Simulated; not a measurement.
# Mg (Magnesium) (001): surface energy and levels, part 3 of 4

Aim: for Mg (Magnesium), compute energy, relaxation and work function or band edges of the (001) face.


**7. The slab as cut, atoms at the bulk's places**

input.yaml

```yaml
crystal:
  lattice:
    - [3.2100636643, 0.0, 0.0]
    - [-1.6050318321, 2.779996681, 0.0]
    - [0.0, 0.0, 25.2758638918]
  atoms:
    - { symbol: Mg, position: [0.3333333333, 0.6666666667, 0.296725763] }
    - { symbol: Mg, position: [0.6666666667, 0.3333333333, 0.3983628815] }
    - { symbol: Mg, position: [0.3333333333, 0.6666666667, 0.5] }
    - { symbol: Mg, position: [0.6666666667, 0.3333333333, 0.6016371185] }
    - { symbol: Mg, position: [0.3333333333, 0.6666666667, 0.703274237] }
basis:
  ecutwfc: 420
kpoints:
  mp_grid: { grid: [12, 12, 1] }
hamiltonian:
  xc: pbe
scf:
  occupations: { method: gaussian, width: 0.1 }
output:
  forces: true
  stress: true
  eigenvalues: true
  write_density: true
  write_potential: true
  elf: true
  volumetric_format: npy
efield:
  axis: 3
  dipole_correction: true
```

On the command line:

```sh
dft run input.yaml --threads 1 --pin off --max-ram 2560MiB --backend cpu --events-out ev --progress --plain --runs-dir out
```

The program printed:

```text
Warning: RAYON_NUM_THREADS=1 ignored (pool sized by the plan → 1); use --threads N
Engine: dft, x86_64-unknown-linux-gnu
Pseudopotentials: kind: paw
Pseudopotential: Mg, paw, valence charge 10, recommended cutoff 420 eV (normal), Mg.paw
Functional definition: PBE
  parameter kappa = 0.804
  parameter beta = 0.06672455060314922
  exchange = pbe_x(kappa = kappa, mu = beta*pi^2/3)
  correlation = pbe_c(beta = beta)
Crystal: 5 atoms, lattice volume = 225.561 Å³
Basis set: ecut = 420 eV, 4477 PW (Γ), exchange–correlation on 48×48×360 points (8 copies of the dense FFT grid, shifted against one another)
Bands: 30, of which v1, the nominal top of the filled ones, is band 25 counted from 1 (24 counted from 0)
Symmetry: 6 space group operations
k-points: 19 of 144 (time reversal used)
Non-local potential: Mg, projectors of the file, l = 0: 3, l = 1: 2, l = 2: 1
PAW form: soft (Blöchl's): semilocal exchange-correlation on the pseudo side does not see the compensation charge
PAW one-centre angular grid: Mg, 110 points (default); XC on 64 Gauss nodes
Initial density: superposition of atomic densities (neutral atoms: chi_scale 0, normalization atom), corrected by the library's trained network
Initial wavefunctions: pseudopotential atomic-orbital guess
Functional: x = pbe(κ = 0.804, μ = 0.2195149727645171), c = pbe(β = 0.06672455060314922)
SCF iter   1: F=—  HF=-9618.380110 eV  |F-HF|=—  |Δ(HF+E_count)|=         —  Δρ=7.85e-4  dr2=3.83e-3  ethr=1.77e-3  p=0.000 e·Å  D=3.01e-15 V/Å  ΔV_dip=-0.00 eV  dr2_dipole=8.12e-7  V_vac-E_F(+/−)=3.79/3.79 eV  ⟨swp⟩=10.1  Hψ=3052  notcnv=0
efield: sawtooth ramp at fractional position 0.9500 (placed from the atoms, in the widest stretch of the axis that holds none; the zero of the levels goes with the place), width 0.1000; the density the first Hamiltonian is built on has a dipole p = 0.000 e·Å; the dipole correction subtracts the counter field D = 3.01e-15 V/Å, which shifts the + side's vacuum level by -0.00 eV against the − side's; the planar-averaged density in the ramp window peaks in size at 4.6e-5 e/Å³
preconditioner: auto → LDOS  [metal: Δε(μ)=0.042 eV  Ē_g=4.681 eV  σ=0.100 eV  W_gap=0.23  n_scr=16 (ndim 8)  ℏωp=7.8 eV  f_vac=0.437  D(μ)=3.42/eV (n_scr^D=12)  β→1.0]
SCF iter   2: F=—  HF=-9618.382258 eV  |F-HF|=—  |Δ(HF+E_count)|=   2.15e-3  Δρ=3.56e-4  dr2=9.82e-4  ethr=7.66e-6  p=0.000 e·Å  D=1.38e-5 V/Å  ΔV_dip=-0.00 eV  dr2_dipole=1.18e-6  V_vac-E_F(+/−)=3.81/3.81 eV  ⟨swp⟩=2.5  Hψ=926  notcnv=0
SCF iter   3: F=—  HF=-9618.382185 eV  |F-HF|=—  |Δ(HF+E_count)|=   7.35e-5  Δρ=1.31e-4  dr2=7.48e-5  ethr=1.96e-6  p=0.000 e·Å  D=8.47e-6 V/Å  ΔV_dip=-0.00 eV  dr2_dipole=6.28e-8  V_vac-E_F(+/−)=3.79/3.79 eV  ⟨swp⟩=2.0  Hψ=647  notcnv=0
SCF iter   4: F=—  HF=-9618.382192 eV  |F-HF|=—  |Δ(HF+E_count)|=   7.34e-6  Δρ=2.10e-5  dr2=8.11e-7  ethr=1.50e-7  p=0.000 e·Å  D=1.35e-6 V/Å  ΔV_dip=-0.00 eV  dr2_dipole=4.84e-9  V_vac-E_F(+/−)=3.77/3.77 eV  ⟨swp⟩=2.0  Hψ=642  notcnv=0
SCF iter   5: F=—  HF=-9618.382193 eV  |F-HF|=—  |Δ(HF+E_count)|=   1.21e-6  Δρ=6.46e-6  dr2=1.18e-7  ethr=1.62e-9  p=0.000 e·Å  D=9.77e-7 V/Å  ΔV_dip=-0.00 eV  dr2_dipole=7.02e-10  V_vac-E_F(+/−)=3.77/3.77 eV  ⟨swp⟩=2.1  Hψ=1049  notcnv=0
SCF iter   6: F=-9618.382193 eV  HF=-9618.382193 eV  |F-HF|=5.99e-9  |Δ(HF+E_count)|=   1.61e-8  Δρ=2.65e-6  dr2=1.53e-8  ethr=2.00e-10  p=0.000 e·Å  D=3.84e-7 V/Å  ΔV_dip=-0.00 eV  dr2_dipole=1.16e-11  V_vac-E_F(+/−)=3.77/3.77 eV  ⟨swp⟩=14.3  Hψ=4241  notcnv=0
SCF 1 converged in 6 iterations: F = -9618.382193 eV  dr2 = 1.53e-8
WARN: The output density's exchange-correlation potential varies sharply where the density is thin. Do not read a vacuum level from v_tot or v_xc, or from such a field of the output density. On a cell that repeats whose density bears no net charge and no dipole along the vacuum's axis use v_es (v_loc + v_h of the components); under efield.dipole_correction with no amplitude use v_es + v_field, which holds any external_charges[].barrier, or the levels of the report's work_function block, which leave it out; under a non-zero efield.amplitude the vacuum is tilted and has no level; on a cell that repeats and bears such a dipole with no correction it is tilted too, and efield.dipole_correction with no amplitude gives each side of its ramp a level where efield: is served; in a cell that repeats whose density bears a net charge (total_charge, or a fill off its count) it is curved and has none; of a slab under crystal.periodic whose density bears no net charge use v_es, which has a level on each side, short of where the two are joined; of another it falls or rises all the way out and has none; of a slab beside external_charges read slab_vacuum_level instead, which it has where they leave it neutral. The grid or the basis barely resolves most such structure, and the values can differ between equally converged runs; as a rule a tighter scf.convergence.dr2_threshold does not remove it. Where the density itself ripples (under the LDA too) a higher basis.ecutwfc lessens it. The files hold the spikes' plane waves up to the density's cutoff. Files: v_tot_of_output_density and the like, and their columns of v_z.tsv (output.write_potential); v_xc_of_output_density and the like, and their columns of v_comp_z.tsv (output.write_potential_components). Measured: with its Gaussian average of σ = 0.25 Å subtracted twice, the exchange-correlation potential is over 0.1 eV at 881 of the grid points where the equally averaged density (valence and model cores) is under 1e-3 e/Å³, and 0.582 eV at the most among them, at an averaged density of 4.6e-8 e/Å³. The input density's (outcome.potential() and, of a run that writes arrays, v_tot and v_xc) is over 0.1 eV, so measured, at 3 points of its own thin density, 0.127 eV at the most. See output.write_potential in the manual, Limitations
SCF converged after 6 iterations
Free energy (F): -9618.382193 eV
Harris-Foulkes:  -9618.382193 eV  (|F-HF|=5.99e-9)
Internal energy: -9618.364877 eV  (E = F + TS)
E sigma→0 (E₀):  -9618.373535 eV
Entropy (-TS):   -0.017316 eV (-3.463 meV/atom)
Fermi energy:    1.080447 eV
Dipole field:    D = -0.000004 V/Å  (p = -0.000005 e·Å, saw-weighted, corrected)
Work function:   Φ+ = 3.7724 eV   Φ− = 3.7723 eV
Levels:          The Fermi level and band energies are counted from a zero that moves with the ramp; work functions are not
--- Per-component energies (eV) ---
  E_band       = -2016.537231
  E_kinetic    = 372.664196
  E_local      = -34770.497224  (includes V_loc(G=0)·N_el)
  E_nonlocal   = 478.685069
  E_hartree    = 16113.187849
  E_xc         = -140.726500
  E_vxc        = -181.472299  (∫ρ·V_xc dr)
  E_paw        = -1463.043392  (= ΣΔE_a)
  E_vpaw       = -142.284453  (= ΣTr[D̂ρ^β])
  E_aug_tail   = -0.000017  (compensation charges beyond the density's cutoff)
  E_efield     = 0.000000  (sawtooth field / dipole correction)
  E_vefield    = 0.000000  (∫n·V_field dr)
  E_ewald      = 9791.365143
  E_smearing   = -0.017316  (= −TS)
  E_closure    = -0.000000  (closes the sum)
  Σ components = -9618.382193   (vs F -9618.382193, Δ=0.00e0)
--- Forces (eV/Å), atoms counted from 1 ---
  atom   1  Mg     0.00000000    -0.00000000    -0.10010139
  atom   2  Mg    -0.00000000     0.00000000     0.06409165
  atom   3  Mg     0.00000000    -0.00000000     0.00000207
  atom   4  Mg    -0.00000000     0.00000000    -0.06409158
  atom   5  Mg     0.00000000    -0.00000000     0.10009848
  max |Σ_I F_I| component: 7.71e-7 eV/Å
--- Stress (GPa, compression-positive) ---
       -0.838789      -0.000000      -0.000000
       -0.000000      -0.838789       0.000000
       -0.000000       0.000000       0.496714
  P = ⅓ Tr σ = -0.3936 GPa (-3.936 kbar)
--- Band table (eV; the first three rows and the last of 19) ---
  k-point 0: bands = ["-75.1262", "-75.1262", "-74.8865", "-74.8865", "-74.8414", "-41.9051", "-41.9051", "-41.8570", "-41.8570", "-41.8570", "-41.8570", "-41.6475", "-41.6446", "-41.6265", "-41.6265", "-41.6264", "-41.6264", "-41.5955", "-41.5818", "-41.5818", "-5.6374", "-5.1043", "-4.1912", "-2.9491", "-1.3909", "0.0337", "1.9914", "3.5578", "4.3872", "5.3944"]
  k-point 1: bands = ["-75.1261", "-75.1261", "-74.8864", "-74.8864", "-74.8413", "-41.9049", "-41.9049", "-41.8585", "-41.8585", "-41.8574", "-41.8573", "-41.6472", "-41.6445", "-41.6280", "-41.6280", "-41.6269", "-41.6268", "-41.5954", "-41.5833", "-41.5822", "-5.5016", "-4.9693", "-4.0572", "-2.8163", "-1.2588", "0.1593", "2.1181", "3.6851", "4.5190", "5.5218"]
  k-point 2: bands = ["-75.1258", "-75.1258", "-74.8861", "-74.8861", "-74.8410", "-41.9044", "-41.9044", "-41.8626", "-41.8625", "-41.8584", "-41.8584", "-41.6463", "-41.6441", "-41.6323", "-41.6321", "-41.6279", "-41.6278", "-41.5951", "-41.5873", "-41.5832", "-5.0957", "-4.5654", "-3.6565", "-2.4193", "-0.8644", "0.5362", "2.4934", "4.0596", "4.9117", "5.8923"]
  k-point 18: bands = ["-75.1243", "-75.1243", "-74.8845", "-74.8845", "-74.8395", "-41.9019", "-41.9019", "-41.8727", "-41.8727", "-41.8726", "-41.8725", "-41.6432", "-41.6427", "-41.6424", "-41.6422", "-41.6422", "-41.6416", "-41.5974", "-41.5967", "-41.5943", "0.6028", "0.6226", "0.6535", "0.9765", "1.1005", "1.2220", "1.5665", "1.9313", "2.8193", "3.0712"]
```

It took 8.3 s on 1 thread of Intel Xeon Platinum 8375C at 2.90GHz (Ice Lake), shared host; peak memory 0.48 GiB.

This gives work function 3.77 eV.

Density in a lattice plane of the grid's cell (edges 3.21 and 25.28 Å, at 0.667 of the third edge), which holds Mg.

Ten even steps from ' ' (0.00 e/Å³) to '@' (26.28 e/Å³):
```
            
            
            
            
            
  ..@@..    
            
            
            
  ..@@..    
            
            
            
  ..@@..    
            
            
            
            
            
            
```
Columns run along the first of these edges and rows up along the second, over one cell in 6 and 20 even steps from the bottom left corner. Atoms in the plane (fractional): Mg at (0.33, 0.30), Mg at (0.33, 0.50), Mg at (0.33, 0.70).

ELF in the same plane.

Values, 12 rows by 6 columns:
```
0.00 0.00 0.00 0.00 0.00 0.00
0.02 0.02 0.02 0.02 0.02 0.02
0.58 0.24 0.11 0.24 0.57 0.64
0.44 0.12 0.07 0.12 0.44 0.51
0.20 0.61 0.67 0.60 0.22 0.08
0.11 0.39 0.23 0.37 0.13 0.56
0.20 0.61 0.67 0.60 0.22 0.08
0.44 0.12 0.07 0.12 0.44 0.51
0.58 0.24 0.11 0.24 0.57 0.64
0.02 0.02 0.02 0.02 0.02 0.02
0.00 0.00 0.00 0.00 0.00 0.00
0.00 0.00 0.00 0.00 0.00 0.00
```
Columns run along the first of these edges and rows up along the second, over one cell in 6 and 12 even steps from the bottom left corner. Atoms in the plane (fractional): Mg at (0.33, 0.30), Mg at (0.33, 0.50), Mg at (0.33, 0.70).

Both are smooth fields of the valence electrons: close to the nuclei they are not physical.

The highest ELF values outside the cores: 0.78 between the atoms, 1.8 Å from Mg.

[end of part 3 of 4]
